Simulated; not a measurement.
**Cs2LiFeC6N6: field gradients as cell or settings change**

More tests of how the quadrupolar parameters of Cs2LiFeC6N6 respond to changes of cell, atoms or settings. The cell is an entry of the Crystallography Open Database (COD). Its positions were relaxed in an earlier run. Planned: a check of dr2_threshold; a check of algorithm; a check of preconditioner; equal xy, yz and zx shear strains of +4 %, ions relaxed.

Program: an electronic-structure code. Level of theory: DFT, PBE, plane-wave PAW, default files, scalar-relativistic, as far as a step names no other. These are calculated values, not measurements.

1 further run of the same task is left out (it didn't finish).

### 1 Starting point

It takes space group Fm-3m (No. 225, cubic). Conventional cell: a = 10.571 Å, b = 10.571 Å, c = 10.571 Å, α = 90.00°, β = 90.00°, γ = 90.00°. Around Cs (site symmetry -43m) lie 12 N at 3.76 Å and 12 C at 3.81 Å. Around Li (site symmetry m-3m) lie 6 N at 2.21 Å. Fe (site symmetry m-3m) is surrounded by 6 C at 1.90 Å. Around C (site symmetry 4mm) lie 1 N at 1.17 Å. N (site symmetry 4mm) is surrounded by 1 C at 1.17 Å.

Coordinates:

```
Cs Li Fe C N
1.0
     0.00000    5.28550    5.28550
     5.28550    0.00000    5.28550
     5.28550    5.28550    0.00000
Cs Li Fe C N
2 1 1 6 6
Direct
  0.25000 0.25000 0.25000
  0.75000 0.75000 0.75000
  0.50000 0.50000 0.50000
  0.00000 0.00000 0.00000
  0.82002 0.17998 0.17998
  0.17998 0.82002 0.17998
  0.17998 0.82002 0.82002
  0.82002 0.17998 0.82002
  0.17998 0.17998 0.82002
  0.82002 0.82002 0.17998
  0.70904 0.29096 0.29096
  0.29096 0.70904 0.29096
  0.29096 0.70904 0.70904
  0.70904 0.29096 0.70904
  0.29096 0.29096 0.70904
  0.70904 0.70904 0.29096
```

The earlier run gave: no gap over 0.1 eV on the mesh, largest force 0.003 eV/Å, pressure 0.5 GPa, net moment 1.00 μB.

Site by site (atoms counted from 1):

```tsv
site	atoms	first shell	V_zz (10²¹ V/m²)	η	C_Q (MHz)	m (μB)	B_c (T)
Cs	1, 2	12 N at 3.76 Å, 12 C at 3.81 Å	0.00	–	0 (¹³³Cs)	0.00	0.1
Li	3	6 N at 2.21 Å	0.00	–	0 (⁷Li)	0.00	0.0
Fe	4	6 C at 1.90 Å	0.00	–	–	0.80	-5.2
C	5, 6, 7, 8, …	1 N at 1.17 Å, 1 Fe at 1.90 Å, angle 180°	-5.14	0.00	–	-0.01	-1.1
N	11, 12, 13, 14, …	1 C at 1.17 Å, 1 Li at 2.21 Å, angle 180°; also 1 Fe at 3.08 Å	-7.58	0.00	-3.74 (¹⁴N)	0.01	0.1
```

C_Q = eQV_zz/h, which is 24.18 MHz for Q = 1 b and V_zz = 10²¹ V/m²; η = (V_xx − V_yy)/V_zz. Nuclear quadrupole moments: year-2017 set (Pyykkö). A dash under C_Q marks elements without a common quadrupolar isotope.

B_c = (2μ₀/3) μB (ρ↑ − ρ↓) at the nucleus, 7.77 T per e/Å³, positive along the run's up direction; orbital and dipolar fields are not in it. One atom of each site is listed; partners with reversed moments have reversed fields.

### 2 Trying other settings (scf.convergence.dr2_threshold = 0.0001)

File input.yaml:

```yaml
crystal:
  lattice:
    - [0.0, 5.2855, 5.2855]
    - [5.2855, 0.0, 5.2855]
    - [5.2855, 5.2855, 0.0]
  atoms:
    - { symbol: Cs, position: [0.25, 0.25, 0.25] }
    - { symbol: Cs, position: [0.75, 0.75, 0.75] }
    - { symbol: Li, position: [0.5, 0.5, 0.5] }
    - { symbol: Fe, position: [0.0, 0.0, 0.0], spin: 3.0 }
    - { symbol: C, position: [0.8200155972, 0.1799844028, 0.1799844028] }
    - { symbol: C, position: [0.1799844028, 0.8200155972, 0.1799844028] }
    - { symbol: C, position: [0.1799844028, 0.8200155972, 0.8200155972] }
    - { symbol: C, position: [0.8200155972, 0.1799844028, 0.8200155972] }
    - { symbol: C, position: [0.1799844028, 0.1799844028, 0.8200155972] }
    - { symbol: C, position: [0.8200155972, 0.8200155972, 0.1799844028] }
    - { symbol: "N", position: [0.7090416097, 0.2909583903, 0.2909583903] }
    - { symbol: "N", position: [0.2909583903, 0.7090416097, 0.2909583903] }
    - { symbol: "N", position: [0.2909583903, 0.7090416097, 0.7090416097] }
    - { symbol: "N", position: [0.7090416097, 0.2909583903, 0.7090416097] }
    - { symbol: "N", position: [0.2909583903, 0.2909583903, 0.7090416097] }
    - { symbol: "N", position: [0.7090416097, 0.7090416097, 0.2909583903] }
magnetization:
  spin_polarized: true
kpoints:
  mp_grid: { grid: [6, 6, 6] }
scf:
  occupations: { method: fermi_dirac, width: 0.05 }
  convergence: { dr2_threshold: 0.0001 }
hamiltonian:
  xc: pbe
  pseudopotentials: { kind: paw }
output:
  forces: true
  stress: true
  populations: true
  efg:
    quadrupole_moments_barn: { Cs: -0.00343, Li: -0.0401, Fe: 0.16, "N": 0.02044 }
    contact_densities: true
```

Launch:

```
$ dft run input.yaml --threads 4 --pin off --max-ram 8192MiB --backend cpu --events-out ev --progress --plain --runs-dir out
```

Standard output:

```text
Warning: scf.convergence.dr2_threshold = 1e-4 eV is looser than this run's default, which is 1e-7 eV or tighter. The error in the forces grows as the threshold's square root, so leave the key out unless less accurate forces are enough
Warning: output.stress: scf.convergence.dr2_threshold = 1e-4 eV is looser than the 1.6e-9 eV advised for a printed stress (1e-10 eV for each atom of the cell: 16). What an SCF threshold leaves in a stress goes as its square root, and in the free energy as the threshold itself, and one threshold admits the most on a small cell: of the crystals measured, under no hybrid functional and no lock of the moments, on runs that ended without the residual-converged pass, on stresses that held no estimate of that error, the worst erred by over 100 MPa in a component at 1e-7 eV an atom and by under 5 at 1e-10. Set scf.convergence.dr2_threshold to 1.6e-9 eV or tighter. The threshold is an SCF's pass mark: one that does not reach it within its budget of iterations ends unconverged, or closes short of it on a stop that the run arms, and scf.convergence.dr2_threshold's page says what that costs each kind of run
Warning: RAYON_NUM_THREADS=4 ignored (pool sized by the plan → 4); use --threads N
Cs: output.efg is read without spin–orbit coupling, which moves field gradients at and beside such atoms by some per cent and up to a factor of two; PAW files take it under magnetization.noncollinear and magnetization.spin_orbit
Engine: dft, x86_64-unknown-linux-gnu
Pseudopotentials: kind: paw
Pseudopotential: Cs, paw, valence charge 9, recommended cutoff 420 eV (normal), Cs.paw
Pseudopotential: Li, paw, valence charge 3, recommended cutoff 420 eV (normal), Li.paw
Pseudopotential: Fe, paw, valence charge 16, recommended cutoff 420 eV (normal), Fe.paw
Pseudopotential: C, paw, valence charge 4, recommended cutoff 420 eV (normal), C.paw
Pseudopotential: N, paw, valence charge 5, recommended cutoff 420 eV (normal), N.paw
Functional definition: PBE
  parameter kappa = 0.804
  parameter beta = 0.06672455060314922
  exchange = pbe_x(kappa = kappa, mu = beta*pi^2/3)
  correlation = pbe_c(beta = beta)
Crystal: 16 atoms, lattice volume = 295.317 Å³
Basis set: ecut = 420 eV, 5817 PW (Γ), exchange–correlation on 100×100×100 points (8 copies of the dense FFT grid, shifted against one another)
Bands: 63, of which v1, the nominal top of the filled ones, is band 46 counted from 1 (45 counted from 0)
Symmetry: 48 space group operations
Space group: Fm-3m (ITA 225), of the structure as read, at distance tolerance 6.7e-5 Å
Magnetic group: BNS 225.116 (UNI 1618), of the structure as read, at distance tolerance 6.7e-5 Å
k-points: 16 of 216
Non-local potential: Cs, projectors of the file, l = 0: 3, l = 1: 2, l = 2: 2, l = 3: 2
Non-local potential: Li, projectors of the file, l = 0: 3, l = 1: 2, l = 2: 1
Non-local potential: Fe, projectors of the file, l = 0: 3, l = 1: 2, l = 2: 3, l = 3: 1
Non-local potential: C, projectors of the file, l = 0: 2, l = 1: 2, l = 2: 1
Non-local potential: N, projectors of the file, l = 0: 2, l = 1: 2, l = 2: 1
PAW form: soft (Blöchl's): semilocal exchange-correlation on the pseudo side does not see the compensation charge
PAW one-centre angular grid: Cs, 194 points (default); XC on 64 Gauss nodes
PAW one-centre angular grid: Li, 110 points (default); XC on 64 Gauss nodes
PAW one-centre angular grid: Fe, 590 points (default); XC on 64 Gauss nodes
PAW one-centre angular grid: C, 110 points (default); XC on 64 Gauss nodes
PAW one-centre angular grid: N, 110 points (default); XC on 64 Gauss nodes
Initial density: superposition of atomic densities (chi_scale 0.1, normalization cell, long waves kept (reshape's long-wave potential 0.02 eV rms))
Starting moments: Σ|m| = 3 μB on 1 of 16 sites
Initial wavefunctions: pseudopotential atomic-orbital guess
Functional: x = pbe(κ = 0.804, μ = 0.2195149727645171), c = pbe(β = 0.06672455060314922)
SCF iter   1: F=—  HF=-19843.617874 eV  |F-HF|=—  |Δ(HF+E_count)|=         —  Δρ=6.16e-2 (↑6.16e-2 ↓5.72e-2)  dr2=1.79e1  dr2_m=4.66e0  M=1.000 μB ∫|m|=1.316 μB  β_m=0.30  ethr=3.10e-3  ⟨swp⟩=6.1  Hψ=8505  notcnv=0  defer=50
Mixer restart at iter 1: flushing history
preconditioner: auto → Kerker (q_TF=auto, 2.242 Å⁻¹)  [metal: Δε(μ)=0.003 eV  Ē_g=11.874 eV  σ=0.050 eV  W_gap=0.01  n_scr=58 (ndim 8)  ℏωp=19.0 eV  f_vac=0.005  D(μ)=10.37/eV (n_scr^D=64)]
spin=Collinear: Kerker preconditioning applied to the charge; magnetization (m = ρ↑ − ρ↓) channel mixes plain (no charge-response kernel on spin).
SCF iter   2: F=—  HF=-19840.740599 eV  |F-HF|=—  |Δ(HF+E_count)|=    2.88e0  Δρ=4.35e-2 (↑3.88e-2 ↓4.35e-2)  dr2=9.28e0  dr2_m=2.38e0  M=1.000 μB ∫|m|=1.318 μB  β_m=0.62  ethr=3.10e-3  ⟨swp⟩=3.0  Hψ=3796  notcnv=0  defer=328
SCF iter   3: F=—  HF=-19839.163588 eV  |F-HF|=—  |Δ(HF+E_count)|=    1.58e0  Δρ=2.02e-2 (↑2.02e-2 ↓1.15e-2)  dr2=2.12e0  dr2_m=8.82e-2  M=1.000 μB ∫|m|=1.273 μB  β_m=0.55  ethr=3.10e-3  ⟨swp⟩=4.1  Hψ=4354  notcnv=0  defer=331
SCF iter   4: F=—  HF=-19838.584937 eV  |F-HF|=—  |Δ(HF+E_count)|=   5.79e-1  Δρ=4.26e-3 (↑4.22e-3 ↓4.26e-3)  dr2=5.61e-1  dr2_m=3.76e-4  M=1.000 μB ∫|m|=1.277 μB  β_m=0.65  ethr=2.33e-3  ⟨swp⟩=2.9  Hψ=4139  notcnv=0  defer=294
SCF iter   5: F=—  HF=-19838.522684 eV  |F-HF|=—  |Δ(HF+E_count)|=   6.23e-2  Δρ=4.91e-3 (↑3.97e-3 ↓4.91e-3)  dr2=1.86e-1  dr2_m=1.65e-3  M=1.000 μB ∫|m|=1.286 μB  β_m=0.62  ethr=6.17e-4  ⟨swp⟩=3.0  Hψ=3655  notcnv=0  defer=290
SCF iter   6: F=—  HF=-19838.562505 eV  |F-HF|=—  |Δ(HF+E_count)|=   3.98e-2  Δρ=2.59e-3 (↑1.45e-3 ↓2.59e-3)  dr2=5.51e-2  dr2_m=1.23e-3  M=1.000 μB ∫|m|=1.293 μB  β_m=0.81  ethr=2.05e-4  ⟨swp⟩=2.5  Hψ=3514  notcnv=0  defer=290
SCF iter   7: F=—  HF=-19838.587141 eV  |F-HF|=—  |Δ(HF+E_count)|=   2.46e-2  Δρ=6.91e-4 (↑5.48e-4 ↓6.91e-4)  dr2=6.09e-3  dr2_m=2.82e-5  M=1.000 μB ∫|m|=1.302 μB  β_m=0.91  ethr=6.05e-5  ⟨swp⟩=2.1  Hψ=3628  notcnv=0  defer=290
SCF iter   8: F=—  HF=-19838.590853 eV  |F-HF|=—  |Δ(HF+E_count)|=   3.71e-3  Δρ=6.39e-4 (↑6.04e-4 ↓6.39e-4)  dr2=5.23e-3  dr2_m=1.74e-6  M=1.000 μB ∫|m|=1.301 μB  β_m=0.95  ethr=6.69e-6  ⟨swp⟩=1.5  Hψ=2351  notcnv=0  defer=290
SCF iter   9: F=—  HF=-19838.591316 eV  |F-HF|=—  |Δ(HF+E_count)|=   4.64e-4  Δρ=2.05e-4 (↑2.00e-4 ↓2.05e-4)  dr2=6.22e-4  dr2_m=1.35e-7  M=1.000 μB ∫|m|=1.300 μB  β_m=0.98  ethr=5.75e-6  ⟨swp⟩=2.0  Hψ=3267  notcnv=0  defer=290
SCF iter  10: F=—  HF=-19838.591296 eV  |F-HF|=—  |Δ(HF+E_count)|=   1.98e-5  Δρ=5.49e-5 (↑5.23e-5 ↓5.49e-5)  dr2=7.36e-5  dr2_m=2.88e-8  M=1.000 μB ∫|m|=1.300 μB  β_m=0.99  ethr=6.84e-7  ⟨swp⟩=2.2  Hψ=3035  notcnv=0  defer=290
SCF iter  11: F=-19838.591255 eV  HF=-19838.591278 eV  |F-HF|=2.37e-5  |Δ(HF+E_count)|=   1.81e-5  Δρ=5.02e-5 (↑5.02e-5 ↓4.83e-5)  dr2=3.02e-5  dr2_m=5.67e-9  M=1.000 μB ∫|m|=1.300 μB  ethr=8.09e-8  ⟨swp⟩=12.4  Hψ=11470  notcnv=0
SCF 1 converged in 11 iterations: F = -19838.591255 eV  dr2 = 3.02e-5
solved again in the potential of the output density, not every published eigenvalue holds within its bar: in spin ↑, 144 eigenvalues moved, the lowest at band 0; the one that moved furthest (k=12, band 0), published at -84.888 eV, moved by 0.033 eV, against a bar of 0.010 eV; in spin ↓, 144 eigenvalues moved, the lowest at band 0; the one that moved furthest (k=12, band 0), published at -83.900 eV, moved by 0.033 eV, against a bar of 0.010 eV (bands and k-points counted from 0; bands.shift_under_output_density.table_levels in the report). At each k-point, in each spin channel, the i-th published eigenvalue, in ascending order, is compared with the i-th on the output side: "moved" is said of an eigenvalue by its index, where the two differ by more than its bar. The level there was still moving when the self-consistency loop ended, or the two rows pair different levels: a move about equal to the distance to the next published one (band + 1 or band - 1 at that k-point) is a sign that the rows do. An eigenvalue that was not read stands at or over a band that did not come within the tolerance in that solve, or its shift or its bar came out as no number: whether it is settled is not known. No published value changes. The table publishes no pair of band edges (a metal's, for one, or one whose gap the smearing's tails bridge, one under two Fermi levels, one with no empty band)
SCF converged after 11 iterations
Magnetization: 1.0000 μB (46.0000 up, 45.0000 down)
Absolute magnetization: 1.3003 μB (∫|ρ↑−ρ↓|, with the PAW one-centre terms)
Spin contamination: 0.0137 ħ² per cell (⟨S²⟩ above its minimum at these occupations)
Per-site moments (μB) at R_I (Å): [(0.00034595156312563287, 1.551993583848168), (0.0003459515631256113, 1.5519935838481678), (-0.0006542534436571388, 0.9115337781572136), (0.8017468029118712, 0.7848287378245049), (-0.007197905104338504, 0.4839062340182813), (-0.007197905104338547, 0.4839062340182813), (-0.007197905104338492, 0.4839062340182809), (-0.007197905104338484, 0.4839062340182809), (-0.007197905104338505, 0.4839062340182813), (-0.007197905104338502, 0.4839062340182809), (0.012798355927328309, 0.4839062340182813), (0.012798355927328286, 0.4839062340182813), (0.01279835592732827, 0.4839062340182809), (0.012798355927328276, 0.4839062340182809), (0.012798355927328269, 0.4839062340182813), (0.012798355927328255, 0.4839062340182809)]
Free energy (F): -19838.591255 eV
Harris-Foulkes:  -19838.591278 eV  (|F-HF|=2.37e-5)
Internal energy: -19838.517985 eV  (E = F + TS)
E sigma→0 (E₀):  -19838.554620 eV
Entropy (-TS):   -0.073270 eV (-4.579 meV/atom)
Fermi energy:    2.350445 eV
--- Per-component energies (eV) ---
  E_band       = -899.338227
  E_kinetic    = 1945.966276
  E_local      = -8408.736382  (includes V_loc(G=0)·N_el)
  E_nonlocal   = 686.769457
  E_hartree    = 3292.681800
  E_xc         = -1113.600426
  E_vxc        = -1215.423388  (∫ρ·V_xc dr)
  E_paw        = -12870.739473  (= ΣΔE_a)
  E_vpaw       = -492.835501  (= ΣTr[D̂ρ^β])
  E_aug_tail   = 0.001541  (compensation charges beyond the density's cutoff)
  E_ewald      = -3370.860778
  E_smearing   = -0.073270  (= −TS)
  E_closure    = 0.000000  (closes the sum)
  Σ components = -19838.591255   (vs F -19838.591255, Δ=0.00e0)
--- Forces (eV/Å), atoms counted from 1 ---
  atom   1  Cs    -0.00000000     0.00000000     0.00000000
  atom   2  Cs    -0.00000000    -0.00000000    -0.00000000
  atom   3  Li     0.00000000    -0.00000000     0.00000000
  atom   4  Fe    -0.00000000     0.00000000     0.00000000
  atom   5  C      0.00342524     0.00000000    -0.00000000
  atom   6  C     -0.00000000     0.00342524     0.00000000
  atom   7  C     -0.00342524    -0.00000000    -0.00000000
  atom   8  C      0.00000000    -0.00342524     0.00000000
  atom   9  C     -0.00000000     0.00000000     0.00342524
  atom  10  C     -0.00000000     0.00000000    -0.00342524
  atom  11  N     -0.00304608    -0.00000000     0.00000000
  atom  12  N      0.00000000    -0.00304608     0.00000000
  atom  13  N      0.00304608     0.00000000    -0.00000000
  atom  14  N     -0.00000000     0.00304608     0.00000000
  atom  15  N     -0.00000000     0.00000000    -0.00304608
  atom  16  N     -0.00000000     0.00000000     0.00304608
  max |Σ_I F_I| component: 2.15e-17 eV/Å
--- Stress (GPa, compression-positive) ---
        0.516488       0.000000      -0.000000
       -0.000000       0.516488       0.000000
       -0.000000      -0.000000       0.516488
  P = ⅓ Tr σ = 0.5165 GPa (5.165 kbar)
--- PAW observables at the nuclei: V_zz in 10²¹ V/m², potentials from the cell's mean, atoms counted from 1 ---
  atom   1  Cs V_zz =    -0.000000   η = 0.0000   by run symmetry: forbidden   C_q = +0.0000 MHz
            electrostatic potential = -9370.709615 V   contact ρ = 1900597.377947 e/Å³   contact ρ_s (e/Å³): all electrons +0.016746, valence +0.015049
  atom   2  Cs V_zz =    +0.000000   η = 0.0000   by run symmetry: forbidden   C_q = -0.0000 MHz
            electrostatic potential = -9370.709615 V   contact ρ = 1900597.377947 e/Å³   contact ρ_s (e/Å³): all electrons +0.016746, valence +0.015049
  atom   3  Li V_zz =    +0.000000   η = 0.0000   by run symmetry: forbidden   C_q = -0.0000 MHz
            electrostatic potential = -167.511323 V   contact ρ = 94.351185 e/Å³   contact ρ_s (e/Å³): all electrons -0.002712, valence -0.002609
  atom   4  Fe V_zz =    -0.000000   η = 0.0000   by run symmetry: forbidden   C_q = -0.0000 MHz
            electrostatic potential = -3197.819241 V   contact ρ = 100583.033483 e/Å³   contact ρ_s (e/Å³): all electrons -0.670413, valence +1.344395
  atom   5  C  V_zz =    -5.141599   η = 0.0000   by run symmetry: allowed
            electrostatic potential = -411.152915 V   contact ρ = 871.103754 e/Å³   contact ρ_s (e/Å³): all electrons -0.145551, valence -0.156267
  atom   6  C  V_zz =    -5.141599   η = 0.0000   by run symmetry: allowed
            electrostatic potential = -411.152915 V   contact ρ = 871.103754 e/Å³   contact ρ_s (e/Å³): all electrons -0.145551, valence -0.156267
  atom   7  C  V_zz =    -5.141599   η = 0.0000   by run symmetry: allowed
            electrostatic potential = -411.152915 V   contact ρ = 871.103754 e/Å³   contact ρ_s (e/Å³): all electrons -0.145551, valence -0.156267
  atom   8  C  V_zz =    -5.141599   η = 0.0000   by run symmetry: allowed
            electrostatic potential = -411.152915 V   contact ρ = 871.103754 e/Å³   contact ρ_s (e/Å³): all electrons -0.145551, valence -0.156267
  atom   9  C  V_zz =    -5.141599   η = 0.0000   by run symmetry: allowed
            electrostatic potential = -411.152915 V   contact ρ = 871.103754 e/Å³   contact ρ_s (e/Å³): all electrons -0.145551, valence -0.156267
  atom  10  C  V_zz =    -5.141599   η = 0.0000   by run symmetry: allowed
            electrostatic potential = -411.152915 V   contact ρ = 871.103754 e/Å³   contact ρ_s (e/Å³): all electrons -0.145551, valence -0.156267
  atom  11  N  V_zz =    -7.575041   η = 0.0000   by run symmetry: allowed   C_q = -3.7439 MHz
            electrostatic potential = -510.690273 V   contact ρ = 1418.220195 e/Å³   contact ρ_s (e/Å³): all electrons +0.016389, valence +0.047802
  atom  12  N  V_zz =    -7.575041   η = 0.0000   by run symmetry: allowed   C_q = -3.7439 MHz
            electrostatic potential = -510.690273 V   contact ρ = 1418.220195 e/Å³   contact ρ_s (e/Å³): all electrons +0.016389, valence +0.047802
  atom  13  N  V_zz =    -7.575041   η = 0.0000   by run symmetry: allowed   C_q = -3.7439 MHz
            electrostatic potential = -510.690273 V   contact ρ = 1418.220195 e/Å³   contact ρ_s (e/Å³): all electrons +0.016389, valence +0.047802
  atom  14  N  V_zz =    -7.575041   η = 0.0000   by run symmetry: allowed   C_q = -3.7439 MHz
            electrostatic potential = -510.690273 V   contact ρ = 1418.220195 e/Å³   contact ρ_s (e/Å³): all electrons +0.016389, valence +0.047802
  atom  15  N  V_zz =    -7.575041   η = 0.0000   by run symmetry: allowed   C_q = -3.7439 MHz
            electrostatic potential = -510.690273 V   contact ρ = 1418.220195 e/Å³   contact ρ_s (e/Å³): all electrons +0.016389, valence +0.047802
  atom  16  N  V_zz =    -7.575041   η = 0.0000   by run symmetry: allowed   C_q = -3.7439 MHz
            electrostatic potential = -510.690273 V   contact ρ = 1418.220195 e/Å³   contact ρ_s (e/Å³): all electrons +0.016389, valence +0.047802
--- Band table (eV; the first three rows and the last of 32) ---
  k-point 0 ↑: bands = ["-84.8879", "-50.9279", "-50.9279", "-50.9279", "-40.1456", "-17.9137", "-17.8992", "-14.3235", "-14.1492", "-14.1492", "-14.1492", "-14.0730", "-14.0730", "-5.7583", "-4.8384", "-4.8384", "-4.8384", "-4.7554", "-4.7554", "-4.7554", "-3.1602", "-3.1602", "-3.1602", "-3.1158", "-3.1158", "-1.9029", "-1.4524", "-1.4524", "-1.4524", "-0.5177", "-0.5177", "-0.5177", "-0.3647", "-0.3647", "-0.1828", "-0.1828", "-0.1828", "0.1997", "0.1997", "0.1997", "0.3489", "0.3489", "0.3489", "1.4029", "1.4029", "1.4029", "6.1109", "6.1109", "6.8996", "6.8996", "6.8996", "7.2845", "7.5367", "7.5367", "7.5367", "8.3074", "8.3074", "8.4935", "8.4935", "8.4935", "9.8261", "10.0048", "10.0048"]
[... 3 lines left out ...]
--- Löwdin populations: 16 sites ---
  site symbol       q [e]    m [muB]
     0     Cs      8.1444    -0.0000
     1     Cs      8.1444    -0.0000
     2     Li      2.3645    -0.0013
     3     Fe     15.3775     0.9275
     4      C      4.1016    -0.0273
     5      C      4.1016    -0.0273
     6      C      4.1016    -0.0273
     7      C      4.1016    -0.0273
     8      C      4.1016    -0.0273
     9      C      4.1016    -0.0273
    10      N      5.2876     0.0395
    11      N      5.2876     0.0395
    12      N      5.2876     0.0395
    13      N      5.2876     0.0395
    14      N      5.2876     0.0395
    15      N      5.2876     0.0395
  spilling = 0.006972 (of n_electrons = 91.000000)
```

Run time: 12 s. Hardware: 4 threads of an x86-64 CPU, shared host; peak memory 1.3 GiB.

The run ends with no gap over 0.1 eV on the mesh, largest force 0.003 eV/Å, pressure 0.5 GPa, net moment 1.00 μB.

What changed since step 1 (V_zz in 10²¹ V/m²):

```csv
site,atoms,"V_zz, PBE relaxed","V_zz, dr2_threshold 0.0001","η, PBE relaxed","η, dr2_threshold 0.0001","m, PBE relaxed (μB)","m, dr2_threshold 0.0001 (μB)"
Cs,"1, 2",0.00,0.00,–,–,0.00,0.00
Li,3,0.00,0.00,–,–,0.00,0.00
Fe,4,0.00,0.00,–,–,0.80,0.80
C,"5, 6, 7, …",-5.14,-5.14,0.00,0.00,-0.01,-0.01
N,"11, 12, 13, …",-7.58,-7.58,0.00,0.00,0.01,0.01
```

The sizes of the gradients above 0.15 moved by less than 0.1 % at any site. The free energy stayed within 0.1 meV/atom. These settings are under the usual standard, though here the error is small.

[end of part 1 of 4]
